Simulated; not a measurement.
# Be: properties of a relaxed candidate

The task, for Be: compute bands, density of states and charges, tighten the relaxation and compute its phonons.

Program: an electronic-structure code. Level of theory: DFT PBE, scalar-relativistic, plane waves, PAW. These are calculated values, not measurements.

1 further run of the same task is left out (set aside as unsound or not needed). Runs told in other sessions of the task aren't counted.

**Measured values to compare with.**

“D retention and material defects probed using Raman microscopy in JET limiter samples and beryllium-based synthesized samples”, 2021, arxiv:2109.15077 quotes, for a bulk crystal of Be: Raman line 455 cm⁻¹.

The results are compared with them further down.

### Step 1. The starting structure

It takes space group P6_3/mmc (No. 194, hexagonal). The conventional cell has a = 2.264 Å, b = 2.264 Å, c = 3.561 Å, α = 90.00°, β = 90.00°, γ = 120.00°. Around Be (site symmetry -6m2) lie 12 Be at 2.21 to 2.26 Å.

As a file:

```
Be
1.0
     2.26449    0.00000    0.00000
    -1.13225    1.96111    0.00000
     0.00000    0.00000    3.56140
Be
2
Direct
  0.33333 0.66667 0.25000
  0.66667 0.33333 0.75000
```

It is the end of an earlier relaxation with the same method, from a database cell with other species swapped in; it needn't be the stable form of this composition. At a tolerance of 0.05 Å it has space group P6_3/mmc (No. 194); it has 7.91 Å³/atom, an uncorrected energy of +0.00 eV/atom over the standard state.

### Step 2. Static run: bands, density of states and charges

The input, input.yaml:

```yaml
crystal:
  lattice:
    - [2.2644921989, 0.0, 0.0]
    - [-1.1322460995, 1.9611077709, 0.0]
    - [0.0, 0.0, 3.5614044864]
  atoms:
    - { symbol: Be, position: [0.3333333333, 0.6666666667, 0.25] }
    - { symbol: Be, position: [0.6666666667, 0.3333333333, 0.75] }
basis:
  ecutwfc: 420
kpoints:
  mp_grid: { grid: [30, 30, 16] }
  band_path:
    path:
      - [[0.0, 0.0, 0.0], [0.5, 0.0, 0.0], [0.33333333, 0.33333333, 0.0], [0.0, 0.0, 0.0], [0.0, 0.0, 0.5], [0.5, 0.0, 0.5], [0.33333333, 0.33333333, 0.5], [0.0, 0.0, 0.5]]
      - [[0.5, 0.0, 0.5], [0.5, 0.0, 0.0]]
      - [[0.33333333, 0.33333333, 0.5], [0.33333333, 0.33333333, 0.0]]
    npoints: 14
hamiltonian:
  xc: pbe
scf:
  occupations: { method: gaussian, width: 0.1 }
  n_extra_bands: 6
output:
  forces: true
  stress: true
  eigenvalues: true
  populations: true
  dos: { projected: true, de: 0.02, nscf_kmesh: { grid: [36, 36, 20] } }
  bader: true
  write_density: true
  write_potential: true
  elf: true
  volumetric_format: npy
```

Launch:

```sh
> dft run input.yaml --threads 1 --pin off --max-ram 2560MiB --backend cpu --events-out ev --progress --plain --runs-dir out
```

Log (excerpt; [...] marks lines left out):

```text
Warning: RAYON_NUM_THREADS=1 ignored (pool sized by the plan → 1); use --threads N
scf.n_extra_bands = 6 over 2 filled bands (N_el = 4.0): the run solves 8 bands
[...]
Pseudopotentials: kind: paw
Pseudopotential: Be, paw, valence charge 2, recommended cutoff 420 eV (normal), Be.paw
Functional definition: PBE
[...]
Crystal: 2 atoms, lattice volume = 15.816 Å³
Basis set: ecut = 420 eV, 311 PW (Γ), exchange–correlation on 32×32×48 points (8 copies of the dense FFT grid, shifted against one another)
Bands: 8, of which v1, the nominal top of the filled ones, is band 2 counted from 1 (1 counted from 0)
Symmetry: 24 space group operations
Space group: P63/mmc (ITA 194), of the structure as read, at distance tolerance 2.5e-5 Å
k-points: 819 of 14400
[...]
SCF iter   1: F=—  HF=-185.529480 eV  |F-HF|=—  |Δ(HF+E_count)|=         —  Δρ=1.15e-3  dr2=1.45e-4  ethr=1.77e-3  ⟨swp⟩=5.5  Hψ=49378  notcnv=0  defer=188
[...]
SCF iter   6: F=-185.529523 eV  HF=-185.529523 eV  |F-HF|=2.84e-14  |Δ(HF+E_count)|=  5.26e-12  Δρ=2.73e-8  dr2=7.01e-14  ethr=1.00e-12  ⟨swp⟩=5.4  Hψ=28534  notcnv=0
[...]
NSCF: frozen V_eff on 129 k-points
NSCF: frozen V_eff on 1397 k-points
SCF converged after 6 iterations
Free energy (F): -185.529523 eV
[...]
E sigma→0 (E₀):  -185.529325 eV
Entropy (-TS):   -0.000395 eV (-0.198 meV/atom)
Fermi energy:    8.110890 eV
[...]
--- Forces (eV/Å), atoms counted from 1 ---
  atom   1  Be     0.00000000     0.00000000    -0.00000000
  atom   2  Be    -0.00000000    -0.00000000     0.00000000
[...]
--- Stress (GPa, compression-positive) ---
        0.015498      -0.000000      -0.000000
       -0.000000       0.015498      -0.000000
       -0.000000      -0.000000       0.013187
  P = ⅓ Tr σ = 0.0147 GPa (0.147 kbar)
--- Band table (eV; the first three rows and the last of 819) ---
  k-point 0: bands = ["-3.2231", "3.6940", "9.2559", "24.0865", "24.0865", "26.9459", "26.9459", "29.0716"]
[...]
--- Löwdin populations: 2 sites ---
  site symbol       q [e]
     0     Be      1.2695
     1     Be      1.2695
  spilling = 0.365239 (of n_electrons = 4.000000)
--- Bader charges: 2 sites ---
  site symbol  charge [e]  shift [e] shared [e]
     0     Be      0.7040     0.0000     0.0000
     1     Be      0.7040     0.0000     0.0000
  maxima off the nuclei: 2, with 1.4080 electrons
  on the straight line to a nucleus their density falls by 5.0e-3 of itself; PAW files or a low cutoff
  can make one that falls by little (a run on other files and one at a higher cutoff tell): if they did, read the shared
  charge, to which what the maxima have on the atom's side is counted
  estimated error of the sums over rays = 4.6e-4 e
```

Wall time 98 s (1 thread of Arm Neoverse N1, shared host); peak memory 0.38 GiB.

By site:

```tsv
atom	Löwdin electrons
Be1	1.27
Be2	1.27
```

The Löwdin counts miss 1.46 of the 4 electrons, which the atomic orbitals do not span, so they are no charges.

bands.tsv at the labelled points (eV, zero at the Fermi level; the bands nearest the Fermi level):

```
point  band 1  band 2  band 3  band 4  band 5  band 6
    Γ  -11.33   -4.42    1.15   15.98   15.98   18.84
    M   -5.00   -3.13    3.65    6.51    6.78    9.40
    K   -2.46   -1.00   -1.00    6.71    6.71    6.80
    Γ  -11.33   -4.42    1.15   15.98   15.98   18.84
    A   -9.17   -9.17   10.76   10.76   17.63   17.63
    L   -3.61   -3.61    1.58    1.58   12.01   12.01
    H   -1.12   -1.12    0.38    0.38    6.29    6.29
    A   -9.17   -9.17   10.76   10.76   17.63   17.63
    L   -3.61   -3.61    1.58    1.58   12.01   12.01
    M   -5.00   -3.13    3.65    6.51    6.78    9.40
    H   -1.12   -1.12    0.38    0.38    6.29    6.29
    K   -2.46   -1.00   -1.00    6.71    6.71    6.80
```

States per cell in windows of 1 eV, from dos.tsv and pdos.tsv (zero at the Fermi level):

```
from  to  total  Be 2s
  -8  -7   0.34   0.32
  -7  -6   0.39   0.35
  -6  -5   0.47   0.37
  -5  -4   0.52   0.31
  -4  -3   0.52   0.21
  -3  -2   0.51   0.17
  -2  -1   0.36   0.08
  -1   0   0.17   0.03
   0   1   0.13   0.01
   1   2   0.69   0.31
   2   3   0.59   0.17
   3   4   0.48   0.09
   4   5   0.45   0.06
   5   6   0.47   0.06
```

A further 1 or so states lie below the table's range.

Density in a lattice plane of the grid's cell (edges 2.26 and 3.56 Å, at 0.333 of the third edge), which holds Be.

Ten even steps from '0' (0.08 e/Å³) to '9' (0.29 e/Å³):
```
8888888999999998
8888888888778888
8888888875445678
8888888753112468
8888888752001468
8888888753112468
8888888875445678
8888888888778888
8888888999999998
8888888999999998
8888888999999998
8888888999999998
8887888999999999
8877889999999999
8877789999999999
8877889999999999
8887888999999999
8888888999999998
8888888999999998
8888888999999998
```
Columns run along the first of these edges and rows up along the second, over one cell in 16 and 20 even steps from the bottom left corner. Atoms in the plane (fractional): Be at (0.67, 0.75).

ELF in the same plane.

Ten even steps from '0' (0.00) to '9' (0.77):
```
7777777766555667
7777776532222346
6777765310000124
5777764200000013
5777764100000013
5777764200000013
6777765310000124
7777776532222346
7777777766555667
7777777888888888
7766778888999888
7655667899999988
6544567899999987
5433456899999987
5433356899999987
5433456899999987
6544567899999987
7655667899999988
7766778888999888
7777777888888888
```
Columns run along the first of these edges and rows up along the second, over one cell in 16 and 20 even steps from the bottom left corner. Atoms in the plane (fractional): Be at (0.67, 0.75).

Both are smooth fields of the valence electrons: close to the nuclei they are not physical.

Outside the cores ELF peaks at 0.77 between the atoms, 1.3 Å from Be.

### Step 3. Relaxing to 0.001 eV/Å, on the response runs' mesh and smearing

The input, input.yaml:

```yaml
crystal:
  lattice:
    - [2.2644921989, 0.0, 0.0]
    - [-1.1322460995, 1.9611077709, 0.0]
    - [0.0, 0.0, 3.5614044864]
  atoms:
    - { symbol: Be, position: [0.3333333333, 0.6666666667, 0.25] }
    - { symbol: Be, position: [0.6666666667, 0.3333333333, 0.75] }
basis:
  ecutwfc: 420
kpoints:
  mp_grid: { grid: [30, 30, 16] }
hamiltonian:
  xc: pbe
scf:
  occupations: { method: fermi_dirac, width: 0.15 }
output:
  forces: true
  stress: true
  eigenvalues: true
relax:
  adjacent_minimum: "off"
  f_tol: 0.001
  max_steps: 60
  cell: { stress_tol: 0.01 }
```

Launch:

```sh
> dft run input.yaml --threads 1 --pin off --max-ram 2560MiB --backend cpu --events-out ev --progress --plain --runs-dir out
```

Log (excerpt; [...] marks lines left out):

```text
Warning: RAYON_NUM_THREADS=1 ignored (pool sized by the plan → 1); use --threads N
[...]
[... 3 set-up lines as earlier in the session ...]
[...]
Crystal: 2 atoms, lattice volume = 15.816 Å³
Basis set: ecut = 420 eV, 311 PW (Γ), exchange–correlation on 32×32×48 points (8 copies of the dense FFT grid, shifted against one another)
Bands: 6, of which v1, the nominal top of the filled ones, is band 2 counted from 1 (1 counted from 0)
[... 2 set-up lines as earlier in the session ...]
k-points: 819 of 14400
[...]
SCF iter   1: F=—  HF=-185.533291 eV  |F-HF|=—  |Δ(HF+E_count)|=         —  Δρ=1.23e-3  dr2=1.67e-4  ethr=1.77e-3  ⟨swp⟩=5.4  Hψ=41656  notcnv=0
[...]
  atom   2  Be     0.00000000     0.00000000     0.00000000
[...]
--- Stress (GPa, compression-positive) ---
        0.003869      -0.000000      -0.000000
       -0.000000       0.003869      -0.000000
       -0.000000      -0.000000       0.002770
  P = ⅓ Tr σ = 0.0035 GPa (0.035 kbar)
--- Band table (eV; the first three rows and the last of 819) ---
  k-point 0: bands = ["-3.2238", "3.6859", "9.2406", "24.0985", "24.0985", "26.9534"]
[...]
--- Relaxed structure (3 steps of the walk, 3 accepted, 1 SCFs on fresh bases) ---
  F+E_penalty+E_count = -185.53336110 eV   max|allowed force component| = 3.146e-16 eV/Å   (the final SCF, on the basis selected at the relaxed cell)
  cell:  # Å, volume = 15.8184 Å³
    - [2.2640345513634372, 2.8861661763035157e-11, -1.9227702329101472e-31]
    - [-1.1320172757067135, 1.9607114365120104, -1.3203942916408681e-20]
    - [3.279028334618612e-33, -2.3978581003327628e-20, 3.563420115404989]
  atoms:
    - { symbol: Be, position: [0.3333333333333333, 0.6666666666666666, 0.24999999999999997] }
    - { symbol: Be, position: [0.6666666666666665, 0.3333333333333333, 0.7499999999999999] }
```

Run time: 40 s. Hardware: 1 thread of Arm Neoverse N1, shared host; peak memory 0.4 GiB.

Relaxation path:

```
step  energy from step 1 (eV/cell)  largest force component (eV/Å)  pressure (GPa)  volume (Å³)
   1                        0.0000                          0.0000            0.03        15.82
   2                        0.0000                          0.0000            0.01        15.82
   3                        0.0000                          0.0000            0.00        15.82
   4                        0.0000                          0.0000            0.00        15.82
```

Step 1 is the start. Step 4 repeats the geometry before it on a plane-wave basis chosen anew for that cell, so its energy need not be comparable with the rows above.

|  | before | after | change |
| --- | --- | --- | --- |
| a (Å) | 2.264 | 2.264 | 0.0 % |
| b (Å) | 2.264 | 2.264 | 0.0 % |
| c (Å) | 3.561 | 3.563 | +0.1 % |
| volume (Å³/atom) | 7.91 | 7.91 | 0.0 % |
| shortest distance (Å) | 2.209 | 2.210 | 0.0 % |
| space group (0.01 Å) | P6_3/mmc | P6_3/mmc | same |

The run keeps the 24 symmetry operations of the start, so it could not have lowered the symmetry.

### Step 4. Variant: occupations.method cold, occupations.width 0.3, mixing.algorithm anderson, mixing.beta 0.3

The input, input.yaml:

```yaml
crystal:
  lattice:
    - [2.2640345514, 0.0, 0.0]
    - [-1.1320172757, 1.9607114365, 0.0]
    - [0.0, 0.0, 3.5634201154]
  atoms:
    - { symbol: Be, position: [0.3333333333, 0.6666666667, 0.25] }
    - { symbol: Be, position: [0.6666666667, 0.3333333333, 0.75] }
basis:
  ecutwfc: 420
kpoints:
  mp_grid: { grid: [30, 30, 16] }
hamiltonian:
  xc: pbe
scf:
  occupations: { method: cold, width: 0.3 }
  mixing: { algorithm: anderson, beta: 0.3 }
output:
  forces: true
  eigenvalues: true
  stress: true
```

Launch:

```sh
> dft run input.yaml --threads 1 --pin off --max-ram 2560MiB --backend cpu --events-out ev --progress --plain --runs-dir out
```

Log (excerpt; [...] marks lines left out):

```text
Warning: RAYON_NUM_THREADS=1 ignored (pool sized by the plan → 1); use --threads N
[...]
[... 3 set-up lines as earlier in the session ...]
[...]
Crystal: 2 atoms, lattice volume = 15.818 Å³
Basis set: ecut = 420 eV, 311 PW (Γ), exchange–correlation on 32×32×48 points (8 copies of the dense FFT grid, shifted against one another)
Bands: 6, of which v1, the nominal top of the filled ones, is band 2 counted from 1 (1 counted from 0)
[... 2 set-up lines as earlier in the session ...]
k-points: 819 of 14400
[...]
SCF iter   1: F=—  HF=-185.528115 eV  |F-HF|=—  |Δ(HF+E_count)|=         —  Δρ=1.18e-3  dr2=1.52e-4  ethr=1.77e-3  ⟨swp⟩=5.1  Hψ=40811  notcnv=0
[...]
SCF iter   5: F=-185.528196 eV  HF=-185.528196 eV  |F-HF|=1.04e-9  |Δ(HF+E_count)|=   2.48e-6  S|Δr|=    0.00e0  Δρ=3.18e-6  dr2=1.12e-9  ethr=1.97e-9  ⟨swp⟩=4.9  Hψ=25092  notcnv=0
[...]
SCF converged after 5 iterations
Stability not checked: this state was not tested for a lower state beside it, because cold or Methfessel-Paxton smearing, or corrected tetrahedra, fill the levels in a way that the test cannot read (fill_not_monotonic; see scf.lower_state_search)
Free energy (F): -185.528196 eV
[...]
E sigma→0 (E₀):  -185.528897 eV
Entropy (-TS):   0.002102 eV (1.051 meV/atom)
Fermi energy:    8.098365 eV
[...]
--- Forces (eV/Å), atoms counted from 1 ---
  atom   1  Be     0.00000000     0.00000000     0.00000000
  atom   2  Be     0.00000000    -0.00000000    -0.00000000
[...]
--- Stress (GPa, compression-positive) ---
        0.030325       0.000000       0.000000
        0.000000       0.030325       0.000000
        0.000000       0.000000      -0.129270
  P = ⅓ Tr σ = -0.0229 GPa (-0.229 kbar)
--- Band table (eV; the first three rows and the last of 819) ---
  k-point 0: bands = ["-3.2238", "3.6860", "9.2406", "24.0985", "24.0985", "26.9534"]
[...]
```

Run time: 10 s. Hardware: 1 thread of Arm Neoverse N1, shared host; peak memory 0.36 GiB.

```tsv
run	ending	energy change	pressure (GPa)	gap (eV)	force (eV/Å)	cycles	time
step 3	converged	0	0.0	0.00	0.00	15	40 s
variant	converged	-0.1 meV/atom (σ→0)	0.0	0.00	0.00	5	10 s
```

Changing the smearing and mixing leaves the energy as it was (-0.1 meV/atom).

### Step 5. Linear response at Γ

The input, input.yaml:

```yaml
crystal:
  lattice:
    - [2.2640345514, 0.0, 0.0]
    - [-1.1320172757, 1.9607114365, 0.0]
    - [0.0, 0.0, 3.5634201154]
  atoms:
    - { symbol: Be, position: [0.3333333333, 0.6666666667, 0.25] }
    - { symbol: Be, position: [0.6666666667, 0.3333333333, 0.75] }
basis:
  ecutwfc: 420
kpoints:
  mp_grid: { grid: [30, 30, 16] }
hamiltonian:
  xc: pbe
scf:
  occupations: { method: fermi_dirac, width: 0.15 }
output:
  eigenvalues: true
phonons:
  method: dfpt
  eigenvectors: true
```

Launch:

```sh
> dft run input.yaml --threads 1 --pin off --max-ram 2560MiB --backend cpu --events-out ev --progress --plain --runs-dir out
```

Log (excerpt; [...] marks lines left out):

```text
Warning: RAYON_NUM_THREADS=1 ignored (pool sized by the plan → 1); use --threads N
zone centre: on kpoints.mp_grid the ground state, and the responses unless they are solved on pairs of k-points, stand on 2169 of the mesh's 14400 k-points, reduced under 4 symmetry operations, with k and −k counted as one. Each operation leaves every solved displacement unchanged or reverses it
[...]
[... 3 set-up lines as earlier in the session ...]
[...]
Crystal: 2 atoms, lattice volume = 15.818 Å³
Basis set: ecut = 420 eV, 311 PW (Γ), exchange–correlation on 32×32×48 points (8 copies of the dense FFT grid, shifted against one another)
Bands: 6, of which v1, the nominal top of the filled ones, is band 2 counted from 1 (1 counted from 0)
[... 1 set-up line as earlier in the session ...]
[...]
SCF iter   6: F=-185.533361 eV  HF=-185.533361 eV  |F-HF|=5.68e-14  |Δ(HF+E_count)|=  4.38e-12  Δρ=2.33e-8  dr2=5.29e-14  ethr=1.00e-12  ⟨swp⟩=4.0  Hψ=32886  notcnv=0
[...]
SCF converged after 6 iterations
Free energy (F): -185.533361 eV
[...]
E sigma→0 (E₀):  -185.528686 eV
Entropy (-TS):   -0.009349 eV (-4.675 meV/atom)
Fermi energy:    8.156717 eV
[...]
--- Band table (eV; the first three rows and the last of 2169) ---
  k-point 0: bands = ["-3.2238", "3.6859", "9.2406", "24.0985", "24.0985", "26.9534"]
[...]
--- Phonons (Γ-DFPT): 2 representative perturbations + reference, on 2169 of 14400 k-points (Σ response iterations 6) ---
  k mesh reduced under 4 symmetry operations, with k and −k counted as one. Each operation leaves every solved displacement unchanged or reverses it
  ASR residual: 2.115e-4 → 0.000e0 eV/Å²; symmetrization residual: 5.329e-15 eV/Å²
  ASR residual per site (eV/Å²): 2.11e-4 2.11e-4
  Γ frequencies (cm⁻¹): 0.00 0.00 0.00 467.44 467.44 690.19
  non-analytic LO–TO correction: not included (Born effective charges unavailable; polar crystals: no LO–TO splitting at Γ)
```

It took 70 s on 1 thread of Arm Neoverse N1, shared host; peak memory 0.92 GiB.

Optical levels at the zone centre, without the three acoustic modes (i: imaginary):

```tsv
cm⁻¹	modes
467	2
690	1
```

Displacements in the lowest optical mode (467 cm⁻¹), eigenvector over the root of the mass, scaled so that the longest move is 1. It is one member of a degenerate level, so its direction within the level is arbitrary.

```tsv
atom	x	y	z
Be1	0.21	0.98	0.00
Be2	-0.21	-0.98	0.00
```

Displacements in the highest mode (690 cm⁻¹), eigenvector over the root of the mass, scaled so that the longest move is 1.

```tsv
atom	x	y	z
Be1	0.00	0.00	-1.00
Be2	0.00	0.00	1.00
```

### Step 6. What came out

| quantity | value |
| --- | --- |
| gap | none (metal) |
| states at the Fermi level | 0.11 per eV per cell |
| optical modes at Γ | 467 to 690 cm⁻¹ |

What this shows: Bands cross the Fermi level: a metal at this level of theory. All optical modes at Γ are real, so no distortion that keeps the cell lowers the energy to second order; that says nothing of other wave vectors. Measured lines, each beside the nearest calculated frequency (matched by position alone): 455 measured, 467 calculated cm⁻¹; the first is 455 cm⁻¹ (quoted in “D retention and material defects probed using Raman microscopy in JET limiter samples and beryllium-based synthesized samples”, 2021, arxiv:2109.15077). For a metal these values are sensitive to the k mesh.
